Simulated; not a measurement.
# WSe2: Al on a W site, part 2 of 4

What does Al on a W site do to the electrons of WSe2? The defect is relaxed in a supercell and its densities are compared with the perfect crystal's.

DFT PBE, scalar-relativistic, plane waves, PAW. Earlier steps stand in the parts before.

**3. Relaxing the defect cell**

Atoms within 3.2 Å of the site are nudged at random by about 0.03 Å and given small starting moments, so that symmetry and spin can break.

input.yaml: that of step 2 with these lines changed.

```diff
@@ -6,3 +6,3 @@
   atoms:
-    - { symbol: W, position: [0.5, 0.0, 0.0] }
+    - { symbol: Al, position: [0.5001282725, -0.0012242129, -0.0023041834], spin: 0.5 }
     - { symbol: W, position: [0.5, 0.25, 0.0] }
@@ -23,6 +23,6 @@
     - { symbol: Se, position: [0.833333, 0.10828, 0.900214] }
-    - { symbol: Se, position: [0.333333, 0.10828, 0.900214] }
+    - { symbol: Se, position: [0.335116799, 0.1090981256, 0.9004724972], spin: 0.5 }
     - { symbol: Se, position: [0.333333, 0.35828, 0.900214] }
     - { symbol: Se, position: [0.333333, 0.60828, 0.900214] }
-    - { symbol: Se, position: [0.583333, 0.10828, 0.900214] }
+    - { symbol: Se, position: [0.5817046741, 0.1078790809, 0.9010952991], spin: 0.5 }
     - { symbol: Se, position: [0.583333, 0.35828, 0.900214] }
@@ -37,8 +37,8 @@
     - { symbol: Se, position: [0.583333, 0.60828, 0.900214] }
-    - { symbol: Se, position: [0.583333, 0.85828, 0.900214] }
+    - { symbol: Se, position: [0.5830837815, 0.8616561142, 0.8970422971], spin: 0.5 }
     - { symbol: Se, position: [0.833333, 0.058387, 0.099786] }
-    - { symbol: Se, position: [0.333333, 0.058387, 0.099786] }
+    - { symbol: Se, position: [0.3349330643, 0.0583364648, 0.1004898124], spin: 0.5 }
     - { symbol: Se, position: [0.333333, 0.308387, 0.099786] }
     - { symbol: Se, position: [0.333333, 0.558387, 0.099786] }
-    - { symbol: Se, position: [0.583333, 0.058387, 0.099786] }
+    - { symbol: Se, position: [0.578736515, 0.0643595516, 0.1006638218], spin: 0.5 }
     - { symbol: Se, position: [0.583333, 0.308387, 0.099786] }
@@ -53,3 +53,5 @@
     - { symbol: Se, position: [0.583333, 0.558387, 0.099786] }
-    - { symbol: Se, position: [0.583333, 0.808387, 0.099786] }
+    - { symbol: Se, position: [0.5831860976, 0.8076872262, 0.1010190376], spin: 0.5 }
+magnetization:
+  spin_polarized: true
 basis:
@@ -67,5 +69,10 @@
   stress: false
-  eigenvalues: true
+  eigenvalues: false
   bader: false
-  write_density: true
+  write_density: false
   volumetric_format: npy
+  populations: true
+relax:
+  adjacent_minimum: "off"
+  max_steps: 30
+  f_tol: 0.05
```

Command:

```sh
$ dft run input.yaml --threads 8 --pin off --max-ram 16384MiB --backend cpu --events-out ev --progress --plain --runs-dir out
```

The log of the run:

```text
settings of this run that can trade accuracy for cost: output.eigenvalues: false. Do not mix this run's numbers with those of runs without the same settings; the input reference describes each key
Warning: RAYON_NUM_THREADS=8 ignored (pool sized by the plan → 8); use --threads N
Engine: dft, aarch64-unknown-linux-gnu
Pseudopotentials: kind: paw
Pseudopotential: Al, paw, valence charge 3, recommended cutoff 420 eV (normal), Al.paw
Pseudopotential: W, paw, valence charge 14, recommended cutoff 420 eV (normal), W.paw
Pseudopotential: Se, paw, valence charge 16, recommended cutoff 420 eV (normal), Se.paw
Functional definition: PBE
  parameter kappa = 0.804
  parameter beta = 0.06672455060314922
  exchange = pbe_x(kappa = kappa, mu = beta*pi^2/3)
  correlation = pbe_c(beta = beta)
Crystal: 48 atoms, lattice volume = 2541.052 Å³
Basis set: ecut = 420 eV, 49711 PW (Γ), exchange–correlation on 180×180×240 points (8 copies of the dense FFT grid, shifted against one another)
Bands: 438, of which v1, the nominal top of the filled ones, is band 363 counted from 1 (362 counted from 0)
Symmetry: 1 space group operations
Space group: P1 (ITA 1), of the structure as read, at distance tolerance 1.4e-4 Å
Magnetic group: BNS 1.1 (UNI 1), of the structure as read, at distance tolerance 1.4e-4 Å
k-points: 1
Non-local potential: Al, projectors of the file, l = 0: 2, l = 1: 2, l = 2: 1
Non-local potential: W, projectors of the file, l = 0: 3, l = 1: 2, l = 2: 2, l = 3: 1
Non-local potential: Se, projectors of the file, l = 0: 2, l = 1: 2, l = 2: 3, l = 3: 1
PAW form: soft (Blöchl's): semilocal exchange-correlation on the pseudo side does not see the compensation charge
PAW one-centre angular grid: Al, 110 points (default); XC on 64 Gauss nodes
PAW one-centre angular grid: W, 590 points (default); XC on 64 Gauss nodes
PAW one-centre angular grid: Se, 590 points (default); XC on 64 Gauss nodes
Initial density: superposition of atomic densities (neutral atoms: chi_scale 0, normalization atom)
Starting moments: Σ|m| = 3.5 μB on 7 of 48 sites
Initial wavefunctions: pseudopotential atomic-orbital guess
Functional: x = pbe(κ = 0.804, μ = 0.2195149727645171), c = pbe(β = 0.06672455060314922)
iter 1 solved again at ethr=2.33e-3 eV; its pass at ethr=3.10e-3 eV (dr2=1.69e1 eV) is discarded
SCF iter   1: F=—  HF=-331344.811145 eV  |F-HF|=—  |Δ(HF+E_count)|=         —  Δρ=1.07e-2 (↑1.02e-2 ↓1.07e-2)  dr2=1.70e1  dr2_m=1.70e-1  M=2.590 μB ∫|m|=2.731 μB  β_m=0.30  ethr=2.33e-3  ⟨swp⟩=4.0  Hψ=4482  notcnv=0
Mixer restart at iter 1: flushing history
preconditioner: auto → Resta (q_TF=auto, 2.214 Å⁻¹)  ε∞=3.0  [insulator: Δε(μ)=0.060 eV  Ē_g=8.869 eV  σ=0.050 eV  W_gap=0.60  n_scr=456 (ndim 8)  ℏωp=12.4 eV  f_vac=0.593  D(μ)=22.36/eV (n_scr^D=90)  ε∞_Penn≈3.0  vacuum switching on, ρ_ref=5.7e-3 e/Å³]
spin=Collinear: Resta preconditioning applied to the charge; magnetization (m = ρ↑ − ρ↓) channel mixes plain (no charge-response kernel on spin).
SCF iter   2: F=—  HF=-331343.494078 eV  |F-HF|=—  |Δ(HF+E_count)|=    1.32e0  Δρ=7.99e-3 (↑7.20e-3 ↓7.99e-3)  dr2=6.69e0  dr2_m=1.21e-1  M=2.762 μB ∫|m|=2.886 μB  β_m=0.56  ethr=2.33e-3  ⟨swp⟩=3.0  Hψ=1028  notcnv=0
SCF iter   3: F=—  HF=-331344.770970 eV  |F-HF|=—  |Δ(HF+E_count)|=    1.28e0  Δρ=2.54e-3 (↑2.54e-3 ↓2.36e-3)  dr2=1.30e0  dr2_m=1.89e-2  M=2.895 μB ∫|m|=3.052 μB  β_m=0.57  ethr=9.23e-4  ⟨swp⟩=3.5  Hψ=2001  notcnv=0  defer=71
SCF iter   4: F=—  HF=-331344.846669 eV  |F-HF|=—  |Δ(HF+E_count)|=   7.57e-2  Δρ=2.01e-3 (↑1.64e-3 ↓2.01e-3)  dr2=1.18e0  dr2_m=8.21e-3  M=2.931 μB ∫|m|=3.121 μB  β_m=0.49  ethr=1.80e-4  ⟨swp⟩=3.0  Hψ=1143  notcnv=0  defer=126
SCF iter   5: F=—  HF=-331344.784884 eV  |F-HF|=—  |Δ(HF+E_count)|=   6.18e-2  Δρ=1.05e-3 (↑6.43e-4 ↓1.05e-3)  dr2=1.36e-1  dr2_m=4.44e-3  M=2.998 μB ∫|m|=3.218 μB  β_m=0.48  ethr=1.63e-4  ⟨swp⟩=2.0  Hψ=947  notcnv=0  defer=126
SCF iter   6: F=—  HF=-331344.781781 eV  |F-HF|=—  |Δ(HF+E_count)|=         —  Δρ=4.49e-4 (↑3.50e-4 ↓4.49e-4)  dr2=2.30e-2  dr2_m=1.97e-3  M=2.999 μB ∫|m|=3.262 μB  β_m=0.48  ethr=1.88e-5  ⟨swp⟩=2.0  Hψ=1244  notcnv=0  defer=126
SCF iter   7: F=—  HF=-331344.783932 eV  |F-HF|=—  |Δ(HF+E_count)|=   2.15e-3  Δρ=2.51e-4 (↑2.41e-4 ↓2.51e-4)  dr2=9.88e-3  dr2_m=6.07e-4  M=3.000 μB ∫|m|=3.294 μB  β_m=0.46  ethr=3.17e-6  ⟨swp⟩=2.5  Hψ=1076  notcnv=0  defer=126
SCF iter   8: F=—  HF=-331344.784509 eV  |F-HF|=—  |Δ(HF+E_count)|=   5.77e-4  Δρ=1.69e-4 (↑1.69e-4 ↓1.32e-4)  dr2=1.73e-3  dr2_m=3.05e-4  M=3.000 μB ∫|m|=3.306 μB  β_m=0.56  ethr=1.36e-6  ⟨swp⟩=2.0  Hψ=1069  notcnv=0  defer=126
SCF iter   9: F=—  HF=-331344.786177 eV  |F-HF|=—  |Δ(HF+E_count)|=   1.67e-3  Δρ=9.31e-5 (↑8.07e-5 ↓9.31e-5)  dr2=1.28e-3  dr2_m=8.33e-5  M=3.000 μB ∫|m|=3.325 μB  β_m=0.49  ethr=2.39e-7  ⟨swp⟩=2.0  Hψ=1143  notcnv=0  defer=126
SCF iter  10: F=—  HF=-331344.786310 eV  |F-HF|=—  |Δ(HF+E_count)|=   1.33e-4  Δρ=4.07e-5 (↑4.07e-5 ↓2.51e-5)  dr2=2.01e-4  dr2_m=1.41e-5  M=3.000 μB ∫|m|=3.336 μB  β_m=0.45  ethr=1.77e-7  ⟨swp⟩=2.0  Hψ=1083  notcnv=0  defer=126
SCF iter  11: F=—  HF=-331344.786316 eV  |F-HF|=—  |Δ(HF+E_count)|=   5.69e-6  Δρ=1.68e-5 (↑1.51e-5 ↓1.68e-5)  dr2=2.40e-5  dr2_m=3.47e-6  M=3.000 μB ∫|m|=3.341 μB  β_m=0.45  ethr=2.78e-8  ⟨swp⟩=2.0  Hψ=1129  notcnv=0  defer=126
SCF iter  12: F=—  HF=-331344.786326 eV  |F-HF|=—  |Δ(HF+E_count)|=   1.00e-5  Δρ=1.19e-5 (↑9.31e-6 ↓1.19e-5)  dr2=7.74e-6  dr2_m=1.52e-6  M=3.000 μB ∫|m|=3.343 μB  β_m=0.64  ethr=3.31e-9  ⟨swp⟩=1.5  Hψ=2013  notcnv=0
SCF iter  13: F=—  HF=-331344.786331 eV  |F-HF|=—  |Δ(HF+E_count)|=   4.78e-6  Δρ=7.28e-6 (↑7.28e-6 ↓6.44e-6)  dr2=1.16e-5  dr2_m=4.77e-7  M=3.000 μB ∫|m|=3.344 μB  β_m=0.58  ethr=1.07e-9  ⟨swp⟩=2.0  Hψ=1602  notcnv=0
SCF iter  14: F=-331344.786331 eV  HF=-331344.786331 eV  |F-HF|=5.08e-7  |Δ(HF+E_count)|=   4.34e-7  Δρ=2.81e-6 (↑1.80e-6 ↓2.81e-6)  dr2=7.85e-7  dr2_m=8.69e-8  M=3.000 μB ∫|m|=3.346 μB  ethr=1.07e-9  ⟨swp⟩=2.0  Hψ=1605  notcnv=0
SCF 1 converged in 14 iterations: F = -331344.786331 eV  dr2 = 7.85e-7
relax step   1: F+E_penalty+E_count = -331344.78633064 eV  Δ(F+E_penalty+E_count) = +0.000e0 eV  max|allowed force component| = 9.974e-1 eV/Å  Δτ_max = 0.0000 Å  (14 SCF iters, dr2 threshold 6.25e-5 eV, accepted)
[... 18 lines left out ...]
relax step   2: F+E_penalty+E_count = -331344.71240210 eV  Δ(F+E_penalty+E_count) = +7.393e-2 eV  max|allowed force component| = 7.359e-1 eV/Å  Δτ_max = 0.1949 Å  (11 SCF iters, dr2 threshold 6.22e-5 eV, rejected (line search))
[... 15 lines left out ...]
relax step   3: F+E_penalty+E_count = -331345.14564179 eV  Δ(F+E_penalty+E_count) = -3.593e-1 eV  max|allowed force component| = 7.901e-2 eV/Å  Δτ_max = 0.0952 Å  (12 SCF iters, accepted)
[... 13 lines left out ...]
relax step   4: F+E_penalty+E_count = -331345.14716201 eV  Δ(F+E_penalty+E_count) = -1.520e-3 eV  max|allowed force component| = 1.869e-2 eV/Å  Δτ_max = 0.0081 Å  (9 SCF iters, accepted)
SCF converged after 9 iterations
Magnetization: 3.0000 μB (364.0000 up, 361.0000 down)
Absolute magnetization: 3.4359 μB (∫|ρ↑−ρ↓|, with the PAW one-centre terms)
Spin contamination: 0.0192 ħ² per cell (⟨S²⟩ above its minimum at these occupations)
Per-site moments (μB) at R_I (Å): [(0.02399036721562622, 1.0543758322002172), (0.2440576310016617, 1.0389572872127415), (0.24396157507203586, 1.0389684386891085), (-0.0008636927364269851, 1.0494024200578231), (0.010663813579852272, 1.0497365596233175), (-0.0008735340949088591, 1.0493810773948673), (0.017087830254998486, 1.0498610100283696), (0.24396327014698288, 1.039017389535969), (0.2441606025610332, 1.038938147708743), (0.017105809691195763, 1.0498786331479615), (-0.0008783551678237327, 1.0493894263584427), (0.2439789825379789, 1.0390108703304304), (0.010691582703026638, 1.0497608716695697), (0.010699917723286604, 1.0498288656040278), (0.24383339689471847, 1.0390641120918542), (0.01708517632630019, 1.0498803481409127), (0.0007741448641481785, 1.0389684386891085), (0.027286265904326642, 1.0545109843895581), (0.004154266735077147, 1.0509325236413245), (0.009697285873751417, 1.0498786331479615), (0.0272779606780527, 1.0544584031711555), (0.0007600778182876233, 1.0391453000320956), (-0.001978984138681982, 1.0497365596233175), (0.0007682983866846956, 1.0391430183554518), (0.00421372045760181, 1.0509638273368926), (0.0007751127541750719, 1.0390551324989004), (0.0007678025759165603, 1.038938147708743), (0.00970396471254674, 1.049912791954561), (0.009718358538703885, 1.0498667533851107), (0.004180414789710484, 1.0509504187278043), (0.000761343243144351, 1.0390108703304304), (0.027293300675609804, 1.0543758322002172), (0.000780569901516711, 1.0390561353030416), (0.02733191432963846, 1.054471143924642), (0.004152254995178897, 1.050909046116343), (0.009698424530836622, 1.0498895803908803), (0.027424141413925567, 1.0548843235967862), (0.0007621110982461062, 1.0389572872127415), (-0.001979792534922344, 1.0497976608708919), (0.0007638673353627967, 1.0390641120918542), (0.004209755982111763, 1.0510283437393684), (0.0007692848293204194, 1.039017389535969), (0.0007706229900836907, 1.0390822742891765), (0.009697860667005344, 1.0498985992424652), (0.009718304723817508, 1.0498610100283696), (0.00418689628667154, 1.0509698082748702), (0.0007728193080895945, 1.0390381001302393), (0.02744557896236631, 1.0545199838005008)]
Free energy (F): -331345.147162 eV
Harris-Foulkes:  -331345.147162 eV  (|F-HF|=5.12e-9)
Internal energy: -331345.147158 eV  (E = F + TS)
E sigma→0 (E₀):  -331345.147160 eV
Entropy (-TS):   -0.000004 eV (-0.000 meV/atom)
Fermi energy:    1.872563 eV
--- Per-component energies (eV) ---
  E_band       = -21194.770471
  E_kinetic    = 10583.008412
  E_local      = -495959.895109  (includes V_loc(G=0)·N_el)
  E_nonlocal   = -19029.603473
  E_hartree    = 242429.835329
  E_xc         = -7385.336460
  E_vxc        = -6762.066827  (∫ρ·V_xc dr)
  E_paw        = -190073.205383  (= ΣΔE_a)
  E_vpaw       = 5114.154989  (= ΣTr[D̂ρ^β])
  E_aug_tail   = -0.019877  (compensation charges beyond the density's cutoff)
  E_ewald      = 128090.069404
  E_smearing   = -0.000004  (= −TS)
  E_closure    = 0.000000  (closes the sum)
  Σ components = -331345.147162   (vs F -331345.147162, Δ=0.00e0)
--- Forces (eV/Å), atoms counted from 1 ---
  atom   1  Al     0.00058283     0.00261640    -0.00132304
  atom   2  W      0.00339993     0.00044063     0.00534084
  atom   3  W      0.01140043     0.00101269    -0.00481412
  atom   4  W      0.00731721     0.00344677    -0.00158455
  atom   5  W     -0.01868777     0.00332364    -0.00260465
  atom   6  W      0.00049806    -0.00725382     0.00079514
  atom   7  W     -0.00739799    -0.00041020    -0.00029886
  atom   8  W      0.00453794     0.00850135     0.00058763
  atom   9  W     -0.00095812    -0.00179765    -0.00650118
  atom  10  W      0.00689018     0.00293594    -0.00018673
  atom  11  W     -0.00361028     0.00370653     0.00004414
  atom  12  W     -0.00159540    -0.00114680    -0.00055956
  atom  13  W     -0.00176489    -0.01788519    -0.00169534
  atom  14  W      0.00817412     0.00889561     0.00315115
  atom  15  W      0.00047930    -0.00753393     0.00444619
  atom  16  W     -0.00270066    -0.00524891    -0.00087578
  atom  17  Se    -0.00179921     0.00319904     0.00433950
  atom  18  Se    -0.00106929    -0.00046637     0.00305267
  atom  19  Se    -0.00361895     0.00115711    -0.00137812
  atom  20  Se     0.00097143    -0.00173673    -0.00105461
  atom  21  Se    -0.00106300     0.00074300     0.00389800
  atom  22  Se     0.00148666    -0.00035444    -0.00095766
  atom  23  Se     0.00169953     0.00049212    -0.00552644
  atom  24  Se     0.00011464     0.00202384     0.00056849
  atom  25  Se     0.00078874    -0.00051975    -0.00380970
  atom  26  Se     0.00034949    -0.00198784     0.00134402
  atom  27  Se     0.00329601     0.00091545     0.00305830
  atom  28  Se    -0.00111451     0.00239124    -0.00184385
  atom  29  Se    -0.00192619    -0.00012653    -0.00106914
  atom  30  Se     0.00057749     0.00184621    -0.00223108
  atom  31  Se     0.00001158    -0.00216059     0.00256901
  atom  32  Se    -0.00159563    -0.00052104     0.00049940
  atom  33  Se    -0.00131936     0.00210987    -0.00067964
  atom  34  Se     0.00306950     0.00062045    -0.00026136
  atom  35  Se    -0.00183720    -0.00250362     0.00178766
  atom  36  Se     0.00108402    -0.00241927     0.00199446
  atom  37  Se    -0.00782723    -0.00028254    -0.00187407
  atom  38  Se     0.00124802     0.00120423    -0.00337473
  atom  39  Se     0.00029852     0.00118331     0.00663127
  atom  40  Se    -0.00015964     0.00211746    -0.00376544
  atom  41  Se     0.00084373     0.00114431     0.00520283
  atom  42  Se     0.00072865    -0.00130603    -0.00205647
  atom  43  Se     0.00172977     0.00101253    -0.00003516
  atom  44  Se     0.00013017     0.00271887     0.00165824
  atom  45  Se    -0.00168457    -0.00025678     0.00226390
  atom  46  Se    -0.00144542     0.00138721     0.00269591
  atom  47  Se    -0.00004240    -0.00258380    -0.00218719
  atom  48  Se     0.00152247    -0.00264181    -0.00346135
  max |Σ_I F_I| component: 8.10e-5 eV/Å
--- Relaxed structure (4 steps of the walk, 3 accepted, 0 SCFs on fresh bases) ---
  F+E_penalty+E_count = -331345.14716201 eV   max|allowed force component| = 1.869e-2 eV/Å
  atoms:
    - { symbol: Al, position: [0.49991135681082, 0.0001375906661151649, -6.608432251347254e-5] }
    - { symbol: W, position: [0.5019949120918964, 0.25571683641352877, -2.3954315851248254e-5] }
    - { symbol: W, position: [0.7555164980290774, 0.0021326773614224323, -2.75387189533637e-5] }
    - { symbol: W, position: [-0.0006832664177249459, 0.0013753286304905776, -3.4034486599574056e-5] }
    - { symbol: W, position: [7.606937139267855e-5, 0.2501291631570719, -3.874318771150301e-5] }
    - { symbol: W, position: [-0.0006519652106969642, 0.4995325882152637, -2.2837245741276867e-5] }
    - { symbol: W, position: [9.434215432346793e-5, 0.7501012566966848, -1.5988601098587853e-5] }
    - { symbol: W, position: [0.24232776472306933, 0.0021597265882713325, -3.8478425071967635e-5] }
    - { symbol: W, position: [0.24233923785475042, 0.2557123321002289, -5.150016580405874e-5] }
    - { symbol: W, position: [0.24985602787883304, 0.5003436802191206, -3.059557556409679e-5] }
    - { symbol: W, position: [0.5011670245255346, 0.49955853586096605, -3.69503704793274e-5] }
    - { symbol: W, position: [0.5019823395244083, 0.742589202568172, -3.468134114255693e-5] }
    - { symbol: W, position: [0.7498532950444081, 0.2500974535140116, -4.014188174794147e-5] }
    - { symbol: W, position: [0.7498293699083564, 0.500331626293934, -1.797814051031552e-5] }
    - { symbol: W, position: [0.7555392264255475, 0.7425690509439284, -1.3164597418659488e-5] }
    - { symbol: W, position: [0.24982767773239284, 0.750094104307907, -3.1348903953843106e-5] }
    - { symbol: Se, position: [0.8346775286070083, 0.11014258635013857, 0.8978964472053926] }
    - { symbol: Se, position: [0.32998117408879457, 0.10988225749745115, 0.9009206323061947] }
    - { symbol: Se, position: [0.3337830960354961, 0.35741551910007696, 0.9001108566245359] }
    - { symbol: Se, position: [0.3334565007600064, 0.6085655033468685, 0.8993766661401315] }
    - { symbol: Se, position: [0.5848888965626902, 0.10986130205828146, 0.9009537703693549] }
    - { symbol: Se, position: [0.5844233474569358, 0.3604656490796498, 0.8978581622908177] }
    - { symbol: Se, position: [0.8332634446036246, 0.3586211904251241, 0.8995091021026236] }
    - { symbol: Se, position: [0.8347157898518921, 0.6064133407241811, 0.897893575326266] }
    - { symbol: Se, position: [0.8322346022550868, 0.8589712305396, 0.9000920467247108] }
    - { symbol: Se, position: [0.08066193860161838, 0.11017941599432668, 0.8978772948550389] }
    - { symbol: Se, position: [0.0806951696299647, 0.36045619090042774, 0.8978723914786789] }
    - { symbol: Se, position: [0.08316035525419313, 0.608567891002088, 0.899386130157915] }
    - { symbol: Se, position: [0.08315655514899767, 0.8588395835253835, 0.8993731678960469] }
    - { symbol: Se, position: [0.3338049091460372, 0.8589657044522776, 0.9000965313779464] }
    - { symbol: Se, position: [0.5844174264756805, 0.6064544937694587, 0.8978822298715292] }
    - { symbol: Se, position: [0.5849246317377204, 0.8549984153665161, 0.9009203805190706] }
    - { symbol: Se, position: [0.8346827860848274, 0.05911510846012038, 0.10205436258390688] }
    - { symbol: Se, position: [0.33003918658035386, 0.060310620407847515, 0.09898559793318375] }
    - { symbol: Se, position: [0.3338003698837285, 0.3074840798286815, 0.0998192066867655] }
    - { symbol: Se, position: [0.333468143387476, 0.5582693655041603, 0.10056189767449565] }
    - { symbol: Se, position: [0.5848320297412595, 0.0604207886854153, 0.09899881164652148] }
    - { symbol: Se, position: [0.5844235322019582, 0.3094233564700301, 0.10204919997348925] }
    - { symbol: Se, position: [0.8332595701117412, 0.3083778111220563, 0.1004318765081674] }
    - { symbol: Se, position: [0.8347249122691713, 0.5553613475532628, 0.10205415411801548] }
    - { symbol: Se, position: [0.8322217028170718, 0.8090313355236308, 0.09988003244784666] }
    - { symbol: Se, position: [0.08066735450891074, 0.059136631669589795, 0.10204168518903749] }
    - { symbol: Se, position: [0.08071335469438054, 0.3093852634769549, 0.10206925054654126] }
    - { symbol: Se, position: [0.08318352320300038, 0.5582480339717614, 0.10056779522564073] }
    - { symbol: Se, position: [0.08316601323945899, 0.8085468439222918, 0.10057923512646497] }
    - { symbol: Se, position: [0.333792651629171, 0.8090554928389743, 0.0998353363601955] }
    - { symbol: Se, position: [0.5844017540159444, 0.5554204667419214, 0.10206271072383873] }
    - { symbol: Se, position: [0.5849450429694093, 0.8054953765543335, 0.09899206408979493] }
--- Löwdin populations: 48 sites ---
  site symbol       q [e]    m [muB]
     0     Al      2.6881     0.0167
     1      W     13.5463     0.3894
     2      W     13.5462     0.3893
     3      W     13.6160     0.0010
     4      W     13.6057     0.0162
     5      W     13.6160     0.0010
     6      W     13.5997     0.0267
     7      W     13.5463     0.3893
     8      W     13.5462     0.3896
     9      W     13.5996     0.0267
    10      W     13.6160     0.0010
    11      W     13.5462     0.3893
    12      W     13.6057     0.0163
    13      W     13.6057     0.0163
    14      W     13.5463     0.3891
    15      W     13.5997     0.0267
    16     Se     16.0767     0.0045
    17     Se     16.1747     0.0463
    18     Se     16.0910    -0.0015
    19     Se     16.0950     0.0154
    20     Se     16.1748     0.0463
    21     Se     16.0769     0.0045
    22     Se     16.0921    -0.0036
    23     Se     16.0768     0.0045
    24     Se     16.0907    -0.0014
    25     Se     16.0769     0.0045
    26     Se     16.0766     0.0045
    27     Se     16.0951     0.0154
    28     Se     16.0950     0.0154
    29     Se     16.0908    -0.0015
    30     Se     16.0766     0.0045
    31     Se     16.1748     0.0464
    32     Se     16.0768     0.0045
    33     Se     16.1747     0.0464
    34     Se     16.0909    -0.0015
    35     Se     16.0951     0.0154
    36     Se     16.1748     0.0465
    37     Se     16.0766     0.0045
    38     Se     16.0921    -0.0036
    39     Se     16.0768     0.0045
    40     Se     16.0908    -0.0014
    41     Se     16.0768     0.0045
    42     Se     16.0768     0.0045
    43     Se     16.0951     0.0154
    44     Se     16.0950     0.0154
    45     Se     16.0909    -0.0015
    46     Se     16.0767     0.0045
    47     Se     16.1746     0.0466
  spilling = 0.004553 (of n_electrons = 725.000000)
settings of this run that can trade accuracy for cost: output.eigenvalues: false. Do not mix this run's numbers with those of runs without the same settings; the input reference describes each key
```

Wall time 4.8 min (8 threads of Arm Neoverse N1, shared host); peak memory 5.6 GiB.

| step | energy from step 1 (eV) | largest force component (eV/Å) |
| --- | --- | --- |
| 1 | 0.000 | 0.997 |
| 2 | 0.074 | 0.736 |
| 3 | -0.359 | 0.079 |
| 4 | -0.361 | 0.019 |

(Part 2 of 4 ends here.)
